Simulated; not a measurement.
**WS2: rattled cells**

The task, for WS2: compute energies and forces of randomly disturbed cells.

The COD entry's cell or inner coordinates are ideal or old and differ from later refinements, so a difference from it is no clean test against experiment.

Computed with an electronic-structure code (DFT LDA, scalar-relativistic, plane waves, PAW, unless a step's input says otherwise).

1 further run of the same task is left out (it didn't finish).

### Step 1. The starting structure

Symmetry: P6_3/mmc, No. 194, hexagonal system. The conventional cell has a = 3.180 Å, b = 3.180 Å, c = 12.500 Å, α = 90.00°, β = 90.00°, γ = 120.00°. W (site symmetry -6m2) has 6 S at 2.45 Å as nearest neighbours. S (site symmetry 3m) has 3 W at 2.45 Å as nearest neighbours.

Coordinates:

```cif
data_structure
_symmetry_space_group_name_H-M 'P 1'
_symmetry_Int_Tables_number 1
_cell_length_a 3.1800
_cell_length_b 3.1800
_cell_length_c 12.5000
_cell_angle_alpha 90.000
_cell_angle_beta 90.000
_cell_angle_gamma 120.000
_cell_volume 109.47
loop_
_atom_site_label
_atom_site_type_symbol
_atom_site_fract_x
_atom_site_fract_y
_atom_site_fract_z
_atom_site_occupancy
W1 W 0.33333 0.66667 0.25000 1
W2 W 0.66667 0.33333 0.75000 1
S1 S 0.33333 0.66667 0.62000 1
S2 S 0.66667 0.33333 0.12000 1
S3 S 0.33333 0.66667 0.88000 1
S4 S 0.66667 0.33333 0.38000 1
```

The cell is taken as given, not relaxed at this level.

### Step 2. Zero of energy

Reference values: F = -23743.0626 eV; pressure -11.46 GPa; largest force 1.480 eV/Å; gap on the mesh 0.92 eV. It was computed beforehand with the settings of the runs below.

### Step 3. The scan: rattled cells

All atoms are moved at random with no net shift, in some cells together with a random strain.

### Step 4. Point rms move = 0.161 Å

The input, input.yaml:

```yaml
crystal:
  lattice:
    - [3.29114911, -0.0002181458, -0.0917872788]
    - [-1.6457634748, 2.7855091217, -0.0077252718]
    - [-0.3607990904, -0.243371825, 12.6557621287]
  atoms:
    - { symbol: W, position: [0.3510144747, 0.646565223, 0.2398750822] }
    - { symbol: W, position: [0.6683747203, 0.3457982847, 0.7630891575] }
    - { symbol: S, position: [0.4006092407, 0.693258889, 0.6156424039] }
    - { symbol: S, position: [0.6015600611, 0.2709067643, 0.1202068611] }
    - { symbol: S, position: [0.3062501853, 0.6760278152, 0.8796884384] }
    - { symbol: S, position: [0.6721913179, 0.3674430238, 0.3814980569] }
basis:
  ecutwfc: 420
kpoints:
  mp_grid: { grid: [12, 12, 4] }
hamiltonian:
  xc: lda
scf:
  occupations: { method: gaussian, width: 0.05 }
output:
  forces: true
  stress: true
  eigenvalues: true
  write_density: true
  write_potential: true
  elf: true
  volumetric_format: npy
```

The run is started by

```bash
> dft run input.yaml --threads 2 --pin off --max-ram 5120MiB --backend cpu --events-out ev --progress --plain --runs-dir out
```

Log, cut to the lines that bear on the results:

```text
Warning: RAYON_NUM_THREADS=2 ignored (pool sized by the plan → 2); use --threads N
[...]
Pseudopotentials: kind: paw
Pseudopotential: W, paw, valence charge 14, recommended cutoff 420 eV (normal), W.paw
Pseudopotential: S, paw, valence charge 6, recommended cutoff 420 eV (normal), S.paw
Functional definition: SPW92
[...]
Crystal: 6 atoms, lattice volume = 115.882 Å³
Basis set: ecut = 420 eV, 2305 PW (Γ)
Bands: 32, of which v1, the nominal top of the filled ones, is band 26 counted from 1 (25 counted from 0)
Symmetry: 1 space group operations
Space group: P1 (ITA 1), of the structure as read, at distance tolerance 4.9e-5 Å
k-points: 292 of 576 (time reversal used)
[...]
SCF iter   1: F=—  HF=-23741.141248 eV  |F-HF|=—  |Δ(HF+E_count)|=         —  Δρ=1.01e-2  dr2=3.62e-1  ethr=1.77e-3  ⟨swp⟩=6.0  Hψ=42294  notcnv=0
[...]
SCF iter   9: F=-23741.107402 eV  HF=-23741.107402 eV  |F-HF|=8.07e-9  |Δ(HF+E_count)|=   1.90e-8  Δρ=2.33e-6  dr2=1.48e-8  ethr=1.92e-10  ⟨swp⟩=14.0  Hψ=67933  notcnv=0
[...]
SCF converged after 9 iterations
Free energy (F): -23741.107402 eV
[...]
E sigma→0 (E₀):  -23741.107402 eV
Entropy (-TS):   -0.000000 eV (-0.000 meV/atom)
Fermi energy:    10.400308 eV
[...]
--- Forces (eV/Å), atoms counted from 1 ---
  atom   1  W     -2.14951867    -0.21379063     2.95375601
  atom   2  W     -0.98078208    -0.60449526    -3.97188304
  atom   3  S     -0.87687389    -0.18440405     3.45766353
  atom   4  S      1.01832694     0.73947324     0.16663441
  atom   5  S      1.87512000     0.76352931     0.43672807
  atom   6  S      1.11373149    -0.50031109    -3.04283182
[...]
--- Stress (GPa, compression-positive) ---
      -14.561631       1.854721       7.266443
        1.854721     -12.339247      -0.178440
        7.266443      -0.178440     -17.164846
  P = ⅓ Tr σ = -14.6886 GPa (-146.886 kbar)
--- Band table (eV; the first three rows and the last of 292) ---
[...]
```

Wall time 67 s (2 threads of Arm Neoverse V1, shared host); peak memory 0.93 GiB.

Density in a lattice plane of the grid's cell (edges 3.29 and 12.66 Å, at 0.647 of the third edge), which holds W and S.

Ten even steps from ' ' (0.03 e/Å³) to '@' (4.59 e/Å³):
```
    ..      
  ::....    
..::....    
......  ....
..      ..::
            
  ..::::..  
  ::..::    
    ....    
            
            
        ....
        ....
  ..==::    
  ##@@@@..  
  ==@@++    
            
            
            
            
```
Columns run along the first of these edges and rows up along the second, over one cell in 6 and 20 even steps from the bottom left corner. Atoms in the plane (fractional): W at (0.35, 0.24), S at (0.40, 0.62), S at (0.31, 0.88).

ELF in the same plane.

Ten even steps from ' ' (0.02) to '@' (0.94):
```
++@@@@@@--  
%%##--%%++..
####--%%==..
::****==..::
::......::==
..++++**--..
++%%==##%%::
++@@::**%%..
--@@@@@@++  
  ..--..    
**..  ..**%%
%%--  ==%%%%
##--..==%%%%
--::**==--++
..##  **::--
::++##++::==
==..::::****
==....::**##
..      --==
  ..--..    
```
Columns run along the first of these edges and rows up along the second, over one cell in 6 and 20 even steps from the bottom left corner. Atoms in the plane (fractional): W at (0.35, 0.24), S at (0.40, 0.62), S at (0.31, 0.88).

Both are smooth fields of the valence electrons: close to the nuclei they are not physical.

Outside the cores ELF peaks at 0.95 beside S, off the lines to its neighbours, 0.9 Å from S; 0.87 on the S–W line, 0.8 Å from S; 0.86 in the shell around S, 0.8 Å from S.

### Step 5. Point rms move = 0.327 Å

The input, input.yaml:

```yaml
crystal:
  lattice:
    - [3.1744177677, -0.0274951233, -0.1445930972]
    - [-1.6110203591, 3.1296510364, 0.0157636637]
    - [-0.5683691534, -0.2565981114, 12.6951412379]
  atoms:
    - { symbol: W, position: [0.3726426068, 0.7091300559, 0.2461491974] }
    - { symbol: W, position: [0.5982759928, 0.3509123144, 0.7380307877] }
    - { symbol: S, position: [0.3241937222, 0.7430418747, 0.6009789017] }
    - { symbol: S, position: [0.6718586769, 0.3120461061, 0.1027898631] }
    - { symbol: S, position: [0.3439398165, 0.597322982, 0.9192424222] }
    - { symbol: S, position: [0.6890891848, 0.287546667, 0.3928088278] }
basis:
  ecutwfc: 420
kpoints:
  mp_grid: { grid: [12, 12, 4] }
hamiltonian:
  xc: lda
scf:
  occupations: { method: gaussian, width: 0.05 }
output:
  forces: true
  stress: true
  eigenvalues: true
```

The run is started by

```bash
> dft run input.yaml --threads 2 --pin off --max-ram 5120MiB --backend cpu --events-out ev --progress --plain --runs-dir out
```

Log, cut to the lines that bear on the results:

```text
[...]
SCF converged after 8 iterations
Free energy (F): -23735.953839 eV
[...]
E sigma→0 (E₀):  -23735.953093 eV
Entropy (-TS):   -0.001493 eV (-0.249 meV/atom)
Fermi energy:    8.975486 eV
[...]
--- Forces (eV/Å), atoms counted from 1 ---
  atom   1  W      0.34078949    -1.50645071     0.18019691
  atom   2  W      0.88326966     0.95836132     0.80949083
  atom   3  S     -0.54619924    -0.66654688     3.61301012
  atom   4  S     -0.30202779     0.50190275     3.73963627
  atom   5  S     -0.31174622    -0.20223997    -4.32827854
  atom   6  S     -0.06408130     0.91497209    -4.01408205
[...]
--- Stress (GPa, compression-positive) ---
      -17.325183       1.457192       2.445913
        1.457192     -30.521741       2.839634
        2.445913       2.839634     -39.047600
  P = ⅓ Tr σ = -28.9648 GPa (-289.648 kbar)
--- Band table (eV; the first three rows and the last of 292) ---
[...]
```

Run time: 46 s. Hardware: 2 threads of Arm Neoverse V1, shared host; peak memory 0.98 GiB.

### Step 6. At rms move = 0.174 Å

The input, input.yaml:

```yaml
crystal:
  lattice:
    - [3.1799996605, 0.0, 0.0]
    - [-1.5899998303, 2.75396049, 0.0]
    - [0.0, 0.0, 12.5]
  atoms:
    - { symbol: W, position: [0.2957971253, 0.6618674221, 0.2558530329] }
    - { symbol: W, position: [0.6968541096, 0.4102717716, 0.7361535109] }
    - { symbol: S, position: [0.3856754883, 0.6651580109, 0.6309670777] }
    - { symbol: S, position: [0.6482525192, 0.290971266, 0.1172936044] }
    - { symbol: S, position: [0.3487047825, 0.6796746301, 0.875598161] }
    - { symbol: S, position: [0.6247159752, 0.2920568993, 0.3841346131] }
basis:
  ecutwfc: 420
kpoints:
  mp_grid: { grid: [12, 12, 4] }
hamiltonian:
  xc: lda
scf:
  occupations: { method: gaussian, width: 0.05 }
output:
  forces: true
  stress: true
  eigenvalues: true
```

The run is started by

```bash
> dft run input.yaml --threads 2 --pin off --max-ram 5120MiB --backend cpu --events-out ev --progress --plain --runs-dir out
```

Log, cut to the lines that bear on the results:

```text
Warning: RAYON_NUM_THREADS=2 ignored (pool sized by the plan → 2); use --threads N
[...]
Pseudopotentials: kind: paw
Pseudopotential: W, paw, valence charge 14, recommended cutoff 420 eV (normal), W.paw
Pseudopotential: S, paw, valence charge 6, recommended cutoff 420 eV (normal), S.paw
Functional definition: SPW92
[...]
Crystal: 6 atoms, lattice volume = 109.470 Å³
Basis set: ecut = 420 eV, 2129 PW (Γ)
Bands: 32, of which v1, the nominal top of the filled ones, is band 26 counted from 1 (25 counted from 0)
Symmetry: 1 space group operations
Space group: P1 (ITA 1), of the structure as read, at distance tolerance 4.8e-5 Å
k-points: 292 of 576 (time reversal used)
[...]
SCF iter   1: F=—  HF=-23741.208579 eV  |F-HF|=—  |Δ(HF+E_count)|=         —  Δρ=1.10e-2  dr2=4.72e-1  ethr=1.77e-3  ⟨swp⟩=6.2  Hψ=43424  notcnv=0
[...]
SCF iter   9: F=-23741.160832 eV  HF=-23741.160832 eV  |F-HF|=2.70e-9  |Δ(HF+E_count)|=   3.75e-9  Δρ=2.21e-6  dr2=9.17e-9  ethr=1.92e-10  ⟨swp⟩=5.5  Hψ=31803  notcnv=0
[...]
SCF converged after 9 iterations
Free energy (F): -23741.160832 eV
[...]
E sigma→0 (E₀):  -23741.160803 eV
Entropy (-TS):   -0.000057 eV (-0.010 meV/atom)
Fermi energy:    11.462459 eV
[...]
--- Forces (eV/Å), atoms counted from 1 ---
  atom   1  W      1.19999213    -1.58773128    -1.48819685
  atom   2  W      4.70567086    -4.79667182     8.42363186
  atom   3  S     -4.58920400     3.71288088    -6.38270078
  atom   4  S     -0.75758140     0.67556461     2.61002866
  atom   5  S     -0.13146574     1.04884669    -2.01445005
  atom   6  S     -0.42741243     0.94711326    -1.14829089
[...]
--- Stress (GPa, compression-positive) ---
        1.089119      -3.283307       9.352402
       -3.283307      -5.926989      -3.841260
        9.352402      -3.841260      -3.209506
  P = ⅓ Tr σ = -2.6825 GPa (-26.825 kbar)
--- Band table (eV; the first three rows and the last of 292) ---
[...]
```

Run time: 45 s. Hardware: 2 threads of Arm Neoverse V1, shared host; peak memory 0.89 GiB.

### Step 7. Point rms move = 0.040 Å

The input, input.yaml:

```yaml
crystal:
  lattice:
    - [3.1761937006, 0.0699769457, -0.1464899493]
    - [-1.5274950377, 2.8899887143, -0.0439455267]
    - [-0.5758253339, -0.5319180405, 12.5109684398]
  atoms:
    - { symbol: W, position: [0.3396555159, 0.6686932447, 0.2498710844] }
    - { symbol: W, position: [0.6541540321, 0.3301537182, 0.7466449325] }
    - { symbol: S, position: [0.3228640972, 0.6566756276, 0.6209587599] }
    - { symbol: S, position: [0.676613847, 0.3345513099, 0.1198908564] }
    - { symbol: S, position: [0.3289544068, 0.6763716184, 0.879725546] }
    - { symbol: S, position: [0.677758101, 0.3335544813, 0.3829088209] }
basis:
  ecutwfc: 420
kpoints:
  mp_grid: { grid: [12, 12, 4] }
hamiltonian:
  xc: lda
scf:
  occupations: { method: gaussian, width: 0.05 }
output:
  forces: true
  stress: true
  eigenvalues: true
```

The run is started by

```bash
> dft run input.yaml --threads 2 --pin off --max-ram 5120MiB --backend cpu --events-out ev --progress --plain --runs-dir out
```

Log, cut to the lines that bear on the results:

```text
Warning: RAYON_NUM_THREADS=2 ignored (pool sized by the plan → 2); use --threads N
[...]
Pseudopotentials: kind: paw
Pseudopotential: W, paw, valence charge 14, recommended cutoff 420 eV (normal), W.paw
Pseudopotential: S, paw, valence charge 6, recommended cutoff 420 eV (normal), S.paw
Functional definition: SPW92
[...]
Crystal: 6 atoms, lattice volume = 115.742 Å³
Basis set: ecut = 420 eV, 2275 PW (Γ)
Bands: 32, of which v1, the nominal top of the filled ones, is band 26 counted from 1 (25 counted from 0)
Symmetry: 1 space group operations
Space group: P1 (ITA 1), of the structure as read, at distance tolerance 4.9e-5 Å
k-points: 292 of 576 (time reversal used)
[...]
SCF iter   1: F=—  HF=-23741.786109 eV  |F-HF|=—  |Δ(HF+E_count)|=         —  Δρ=9.65e-3  dr2=1.91e-1  ethr=1.77e-3  ⟨swp⟩=6.0  Hψ=42173  notcnv=0
[...]
SCF iter   8: F=-23741.760898 eV  HF=-23741.760898 eV  |F-HF|=2.10e-8  |Δ(HF+E_count)|=   4.15e-8  Δρ=3.35e-6  dr2=3.04e-8  ethr=1.92e-10  ⟨swp⟩=7.8  Hψ=34264  notcnv=0
[...]
SCF converged after 8 iterations
Free energy (F): -23741.760898 eV
[...]
E sigma→0 (E₀):  -23741.760898 eV
Fermi energy:    10.521265 eV
[...]
--- Forces (eV/Å), atoms counted from 1 ---
  atom   1  W      0.58017215     0.14823235     0.57563522
  atom   2  W      0.25180842    -0.02914150     1.14340635
  atom   3  S     -1.15036760    -0.45395474     0.92982038
  atom   4  S     -1.22941241    -0.81287059     1.54527769
  atom   5  S      0.94903183     0.49803413    -2.03248315
  atom   6  S      0.59877465     0.64969854    -2.16157287
[...]
--- Stress (GPa, compression-positive) ---
      -10.484511      -2.351244      10.116721
       -2.351244     -19.591658       7.013370
       10.116721       7.013370     -16.033557
  P = ⅓ Tr σ = -15.3699 GPa (-153.699 kbar)
--- Band table (eV; the first three rows and the last of 292) ---
[...]
```

Run time: 46 s. Hardware: 2 threads of Arm Neoverse V1, shared host; peak memory 0.93 GiB.

(Part 1 of 2 ends here.)
